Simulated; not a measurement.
# TiSi: a jump of Pb, part 2 of 2

Aim: the barrier when Pb trades places with a neighbouring Si vacancy in TiSi, in a supercell of 16 host sites. The ends are relaxed and joined by a climbing-image nudged elastic band.

DFT PBE, scalar-relativistic, plane waves, PAW. The steps go on from the part before.

## Step 7: The band, a jump of 1.77 Å

The two ends are the relaxed cells above.

Input file input.yaml:

```yaml
crystal:
  lattice:
    - [0.0, 3.6496799007, -5.0079451032]
    - [0.0, 3.6496799007, 5.0079451032]
    - [6.5316152239, 0.0, 0.0]
  atoms:
    - { symbol: Ti, position: [0.9562245186, 0.3116793388, 0.6824553214] }
    - { symbol: Ti, position: [0.4326256318, 0.8337345669, 0.6776394783] }
    - { symbol: Ti, position: [0.0736520642, 0.6922581368, 0.3295588328] }
    - { symbol: Ti, position: [0.5597816202, 0.1552954092, 0.3077124392] }
    - { symbol: Ti, position: [0.9491761083, 0.8153258032, 0.8225640767] }
    - { symbol: Ti, position: [0.4242971393, 0.2929588166, 0.8553190206] }
    - { symbol: Ti, position: [0.06165148, 0.1870930228, 0.1752819476] }
    - { symbol: Ti, position: [0.5685938468, 0.7052890128, 0.162417453] }
    - { symbol: Pb, position: [0.643222428, 0.5253359115, 0.5366759694] }
    - { symbol: Si, position: [0.2046506002, 0.080879796, 0.5362134812] }
    - { symbol: Si, position: [0.8148215598, 0.9571968512, 0.4594386649] }
    - { symbol: Si, position: [0.2027202063, 0.5518141901, 0.9566659425] }
    - { symbol: Si, position: [0.7035728902, 0.0568535457, 0.9469376994] }
    - { symbol: Si, position: [0.806538441, 0.4495157243, 0.0486280932] }
    - { symbol: Si, position: [0.2963763654, 0.9368649742, 0.0466445781] }
basis:
  ecutwfc: 420
  xc_grid: 2
kpoints:
  mp_grid: { grid: [4, 4, 4], shift: [0.5, 0.5, 0.5] }
hamiltonian:
  xc: pbe
scf:
  occupations: { method: gaussian, width: 0.1 }
output:
  forces: true
neb:
  images: 5
  f_tol: 0.05
  max_iterations: 70
  order_check: false
  final_atoms:
    - { symbol: Ti, position: [0.9263479294, 0.3077418578, 0.670441174] }
    - { symbol: Ti, position: [0.4402183639, 0.844704592, 0.6922875493] }
    - { symbol: Ti, position: [0.0437754969, 0.6883206743, 0.3175446853] }
    - { symbol: Ti, position: [0.5673743554, 0.1662654188, 0.3223605282] }
    - { symbol: Ti, position: [0.938348517, 0.8129069723, 0.824718053] }
    - { symbol: Ti, position: [0.4314061648, 0.2947109917, 0.8375825479] }
    - { symbol: Ti, position: [0.0508238863, 0.1846741873, 0.1774359242] }
    - { symbol: Ti, position: [0.5757028694, 0.7070411905, 0.1446809729] }
    - { symbol: Pb, position: [0.3567776026, 0.4746640941, 0.4633240167] }
    - { symbol: Si, position: [0.1851784461, 0.0428031768, 0.5405613469] }
    - { symbol: Si, position: [0.7953493727, 0.919120182, 0.4637865195] }
    - { symbol: Si, position: [0.1934615633, 0.5504842796, 0.9513718966] }
    - { symbol: Si, position: [0.7036236156, 0.0631350274, 0.9533554166] }
    - { symbol: Si, position: [0.7972798023, 0.4481857997, 0.0433340743] }
    - { symbol: Si, position: [0.2964271143, 0.9431464558, 0.0530622962] }
```

Run with:

```sh
$ dft run input.yaml --threads 4 --pin off --max-ram 10240MiB --backend cpu --events-out ev --progress --plain --runs-dir out
```

What it wrote (excerpt; [...] marks lines left out):

```text
Warning: neb: disabling space-group detection — the band's intermediate images generally break the endpoint symmetry, so no spatial operation reduces the k-mesh or symmetrises the density, except that a semilocal band can use its path's symmetry ahead of convergence; time reversal is [...]
Warning: RAYON_NUM_THREADS=4 ignored (pool sized by the plan → 4); use --threads N
[...]
Pseudopotentials: kind: paw
Pseudopotential: Ti, paw, valence charge 12, recommended cutoff 420 eV (normal), Ti.paw
Pseudopotential: Pb, paw, valence charge 14, recommended cutoff 420 eV (normal), Pb.paw
Pseudopotential: Si, paw, valence charge 4, recommended cutoff 420 eV (normal), Si.paw
Functional definition: PBE
[...]
parallel-image band execution: 4 concurrent image workers
NEB image 0
Crystal: 15 atoms, lattice volume = 238.762 Å³
Basis set: ecut = 420 eV, 4649 PW (Γ), exchange–correlation on 90×90×90 points (8 copies of the dense FFT grid, shifted against one another)
Bands: 82, of which v1, the nominal top of the filled ones, is band 67 counted from 1 (66 counted from 0)
Symmetry: 1 space group operations
k-points: 32 of 64 (time reversal used)
[...]
SCF iter   1: F=—  HF=-35725.841510 eV  |F-HF|=—  |Δ(HF+E_count)|=         —  Δρ=5.81e-3  dr2=1.45e-1  ethr=1.77e-3  ⟨swp⟩=6.0  Hψ=12116  notcnv=0
[...]
NSCF: frozen V_eff on 32 k-points
NEB image 6
[...]
NSCF: frozen V_eff on 32 k-points
NEB end point (image 0): max|allowed force component| = 5.240e-3 eV/Å (the criterion of neb.relax_end_points is 1.000e-2)
NEB end point (image 6): max|allowed force component| = 5.239e-3 eV/Å (the criterion of neb.relax_end_points is 1.000e-2)
NEB image 1
[...]
NEB image 2
[...]
NEB image 3
[...]
NEB image 4
[...]
NEB image 5
[...]
SCF iter   4: F=—  HF=-35725.659925 eV  |F-HF|=—  |Δ(HF+E_count)|=   9.93e-5  Δρ=2.73e-4  dr2=2.43e-4  ethr=1.10e-6  ⟨swp⟩=2.0  Hψ=3239  notcnv=0  defer=5
```

## Step 8: More of the same log: climbing-image band for the jump of Pb by 1.77 Å

Output, continued (excerpt; [...] marks lines left out):

```text
SCF iter   5: F=—  HF=-35725.659885 eV  |F-HF|=—  |Δ(HF+E_count)|=   4.02e-5  Δρ=7.87e-5  dr2=2.07e-5  ethr=1.81e-7  ⟨swp⟩=3.0  Hψ=5152  notcnv=0  defer=5
[...]
NEB iter   1: max|band force component| = 1.059e0 eV/Å  barrier→ = 0.5349 eV  barrier← = 0.5349 eV  Δτ_max = 0.1237 Å  (56 SCF iters)
[...]
NEB iter   2: max|band force component| = 5.170e-1 eV/Å  barrier→ = 0.3350 eV  barrier← = 0.3350 eV  Δτ_max = 0.0413 Å  (40 SCF iters)
NEB image 1
[...]
NEB image 2
[...]
NEB image 3
[...]
NEB image 4
[...]
NEB image 5
[...]
SCF iter   5: F=—  HF=-35725.753276 eV  |F-HF|=—  |Δ(HF+E_count)|=   8.88e-5  Δρ=3.74e-5  dr2=4.81e-6  ethr=2.03e-8  ⟨swp⟩=3.0  Hψ=5355  notcnv=0
```

## Step 9: The log goes on: climbing-image band for the jump of Pb by 1.77 Å

The log, continued (excerpt; [...] marks lines left out):

```text
SCF iter   6: F=—  HF=-35725.753275 eV  |F-HF|=—  |Δ(HF+E_count)|=   1.09e-6  Δρ=7.63e-6  dr2=1.94e-7  ethr=3.59e-9  ⟨swp⟩=3.0  Hψ=5370  notcnv=0
[...]
NEB iter   3: max|band force component| = 2.129e-1 eV/Å  barrier→ = 0.2739 eV  barrier← = 0.2739 eV  CI = image 3  Δτ_max = 0.0175 Å  (35 SCF iters)
[...]
NEB iter   4: max|band force component| = 8.123e-2 eV/Å  barrier→ = 0.2654 eV  barrier← = 0.2654 eV  CI = image 3  Δτ_max = 0.0171 Å  (33 SCF iters)
[...]
NEB iter   5: max|band force component| = 2.220e-2 eV/Å  barrier→ = 0.2629 eV  barrier← = 0.2629 eV  CI = image 3  Δτ_max = 0.0000 Å  (30 SCF iters)
SCF converged after 6 iterations
Free energy (F): -35725.565255 eV
[...]
E sigma→0 (E₀):  -35725.535589 eV
Entropy (-TS):   -0.059332 eV (-3.955 meV/atom)
Fermi energy:    12.866044 eV
[...]
--- Forces (eV/Å), atoms counted from 1 ---
[...]
    - { symbol: Ti, position: [0.9405938446281782, 0.8066818346957431, 0.8147796574872085] }
    - { symbol: Ti, position: [0.4264756360176766, 0.28699055802305884, 0.8586234679058118] }
    - { symbol: Ti, position: [0.059406154009908396, 0.19331816830684695, 0.18522034192198944] }
    - { symbol: Ti, position: [0.5735243604013277, 0.7130094446445071, 0.14137652493389755] }
    - { symbol: Pb, position: [0.4999999960874191, 0.5000000025889666, 0.49999999599384365] }
    - { symbol: Si, position: [0.19437506967407497, 0.06843590390261084, 0.5373768343258876] }
    - { symbol: Si, position: [0.8056249291378684, 0.931564090856367, 0.4626231691515972] }
    - { symbol: Si, position: [0.1973117228508032, 0.5491941217423938, 0.9527051072681944] }
    - { symbol: Si, position: [0.7159792262211198, 0.06640952338221895, 0.9436310824769072] }
    - { symbol: Si, position: [0.8026882763195784, 0.4508058844857772, 0.04729489098290786] }
    - { symbol: Si, position: [0.28402077094244765, 0.9335904763886791, 0.05636891506753894] }
```

Wall time 16 min (4 threads of Intel Xeon at 2.50GHz (Skylake/Cascade Lake), shared host); peak memory 2.9 GiB.

## Step 10: The band, image by image

The 5 inner images lie between the fixed ends 0 and 6. Energy is taken from image 0, and the path length is the program's own coordinate along the band.

| image | path (Å) | energy (eV) | Pb9 x y z (Å) | band force (eV/Å) |
| --- | --- | --- | --- | --- |
| 0 | 0.000 | 0.0000 | 3.51 4.26 -0.59 | - |
| 1 | 0.312 | 0.0707 | 3.44 4.08 -0.41 | 0.022 |
| 2 | 0.625 | 0.2022 | 3.36 3.87 -0.21 | 0.022 |
| 3* | 0.937 | 0.2629 | 3.27 3.65 0.00 | 0.016 |
| 4 | 1.250 | 0.2022 | 3.18 3.43 0.21 | 0.022 |
| 5 | 1.562 | 0.0707 | 3.09 3.22 0.41 | 0.022 |
| 6 | 1.874 | 0.0000 | 3.03 3.03 0.59 | - |

The star marks the climbing image.

image, energy (eV) and a bar:
```
        0      0.000 
        1      0.071 ########
        2      0.202 #######################
        3      0.263 ##############################
        4      0.202 #######################
        5      0.071 ########
        6      0.000
```

How the highest energy settled:

```csv
iteration,highest image above image 0 (eV),largest band force (eV/Å)
1,0.5349,1.059
2,0.3350,0.517
3,0.2739,0.213
4,0.2654,0.081
5,0.2629,0.022
```

Positions of all images (Å):

```xyz
15
Lattice="0.000 3.650 -5.008 0.000 3.650 5.008 6.532 0.000 0.000" Properties=species:S:1:pos:R:3 pbc="T T T" image=0 dE=0.0000
Ti    4.458    4.627   -3.228
Ti    4.426    4.622    2.009
Ti    2.153    2.795    3.098
Ti    2.010    2.610   -2.026
Ti    5.373    6.440   -0.670
Ti    5.587    2.618   -0.658
Ti    1.145    0.908    0.628
Ti    1.061    4.649    0.685
Pb    3.505    4.265   -0.590
Si    3.502    1.042   -0.620
Si    3.001    6.467    0.713
Si    6.249    2.754    1.748
Si    6.185    2.775   -3.239
Si    0.318    4.584   -1.788
Si    0.305    4.501    3.208
15
Lattice="0.000 3.650 -5.008 0.000 3.650 5.008 6.532 0.000 0.000" Properties=species:S:1:pos:R:3 pbc="T T T" image=1 dE=0.0707
Ti    4.398    4.622   -3.160
Ti    4.456    4.652    2.059
Ti    2.184    2.738    3.109
Ti    2.006    2.602   -2.064
Ti    5.333    6.401   -0.682
Ti    5.617    2.605   -0.684
Ti    1.173    0.915    0.644
Ti    1.003    4.672    0.689
Pb    3.439    4.081   -0.408
Si    3.503    1.036   -0.602
Si    3.010    6.431    0.682
Si    6.234    2.740    1.745
Si    6.168    2.814   -3.257
Si    0.317    4.582   -1.783
Si    0.339    4.461    3.223
15
Lattice="0.000 3.650 -5.008 0.000 3.650 5.008 6.532 0.000 0.000" Properties=species:S:1:pos:R:3 pbc="T T T" image=2 dE=0.2022
Ti    4.363    4.613   -3.127
Ti    4.486    4.674    2.085
Ti    2.192    2.709    3.115
Ti    2.011    2.604   -2.086
Ti    5.318    6.382   -0.680
Ti    5.623    2.602   -0.697
Ti    1.195    0.920    0.658
Ti    0.956    4.687    0.695
Pb    3.356    3.870   -0.205
Si    3.507    1.003   -0.612
Si    3.017    6.387    0.655
Si    6.227    2.731    1.752
Si    6.162    2.842   -3.261
Si    0.313    4.579   -1.773
Si    0.358    4.445    3.239
15
Lattice="0.000 3.650 -5.008 0.000 3.650 5.008 6.532 0.000 0.000" Properties=species:S:1:pos:R:3 pbc="T T T" image=3 dE=0.2629
Ti    4.345    4.605   -3.116
Ti    4.509    4.688    2.094
Ti    2.187    2.695    3.116
Ti    2.023    2.612   -2.094
Ti    5.322    6.377   -0.671
Ti    5.608    2.604   -0.699
Ti    1.210    0.922    0.671
Ti    0.923    4.695    0.699
Pb    3.266    3.650    0.000
Si    3.510    0.959   -0.631
Si    3.022    6.340    0.631
Si    6.223    2.725    1.762
Si    6.163    2.855   -3.253
Si    0.309    4.575   -1.762
Si    0.368    4.444    3.253
15
Lattice="0.000 3.650 -5.008 0.000 3.650 5.008 6.532 0.000 0.000" Properties=species:S:1:pos:R:3 pbc="T T T" image=4 dE=0.2022
Ti    4.340    4.590   -3.115
Ti    4.521    4.696    2.086
Ti    2.169    2.686    3.127
Ti    2.045    2.625   -2.085
Ti    5.337    6.379   -0.658
Ti    5.576    2.612   -0.695
Ti    1.213    0.918    0.680
Ti    0.909    4.697    0.697
Pb    3.176    3.430    0.205
Si    3.515    0.912   -0.655
Si    3.025    6.296    0.612
Si    6.218    2.720    1.773
Si    6.173    2.854   -3.239
Si    0.304    4.568   -1.752
Si    0.369    4.458    3.261
15
Lattice="0.000 3.650 -5.008 0.000 3.650 5.008 6.532 0.000 0.000" Properties=species:S:1:pos:R:3 pbc="T T T" image=5 dE=0.0707
Ti    4.348    4.561   -3.109
Ti    4.525    4.698    2.064
Ti    2.134    2.677    3.160
Ti    2.076    2.647   -2.059
Ti    5.358    6.385   -0.644
Ti    5.529    2.627   -0.689
Ti    1.199    0.898    0.682
Ti    0.915    4.694    0.684
Pb    3.092    3.218    0.408
Si    3.521    0.868   -0.682
Si    3.029    6.263    0.602
Si    6.215    2.717    1.783
Si    6.193    2.838   -3.223
Si    0.297    4.559   -1.745
Si    0.363    4.485    3.257
15
Lattice="0.000 3.650 -5.008 0.000 3.650 5.008 6.532 0.000 0.000" Properties=species:S:1:pos:R:3 pbc="T T T" image=6 dE=0.0000
Ti    4.379    4.504   -3.098
Ti    4.522    4.690    2.026
Ti    2.074    2.672    3.228
Ti    2.106    2.678   -2.009
Ti    5.387    6.392   -0.628
Ti    5.471    2.650   -0.685
Ti    1.159    0.859    0.670
Ti    0.945    4.682    0.658
Pb    3.026    3.034    0.590
Si    3.531    0.832   -0.713
Si    3.029    6.257    0.620
Si    6.214    2.715    1.788
Si    6.227    2.798   -3.208
Si    0.283    4.546   -1.748
Si    0.347    4.524    3.239
```

## Step 11: Outcome

The summary covers parts 1 to 2.

| quantity | value |
| --- | --- |
| barrier forwards | 0.26 eV |
| barrier backwards | 0.26 eV |
| second end relative to first | 0.000 eV |
| highest image | 3 of 0 to 6, climbing |
| band iterations | 5 |
| neighbours of Pb at the start; at the top | 1 Si at 2.61 Å, 1 Ti at 2.65 Å, 1 Ti at 2.66 Å, 2 Ti at 2.78 Å, 1 Ti at 2.83 Å, 1 Ti at 2.87 Å, 1 Ti at 2.89 Å; 2 Ti at 2.65 Å, 2 Ti at 2.66 Å, 2 Si at 2.77 Å |
| step 6, run with mp_grid.grid [2, 2, 2], scf.algorithm density_mixing (against step 4) | -6.7 meV/atom; the mesh shows a spacing of 0.09 eV at the Fermi level, which on a coarse mesh need not be a gap; the largest force goes from 0.01 to 0.25 eV/Å |

Along this path the system climbs 0.26 eV from the first end (10 kT at 300 K), which at an assumed attempt frequency of 10^13 s⁻¹ means a rate near 10^9 s⁻¹. The two ends lie within 1 meV of each other. The input switches the test of curvatures off, so the top was not shown to be a first-order saddle. The small cell leaves errors of about a tenth of an eV. The runs treat Pb without spin-orbit coupling.
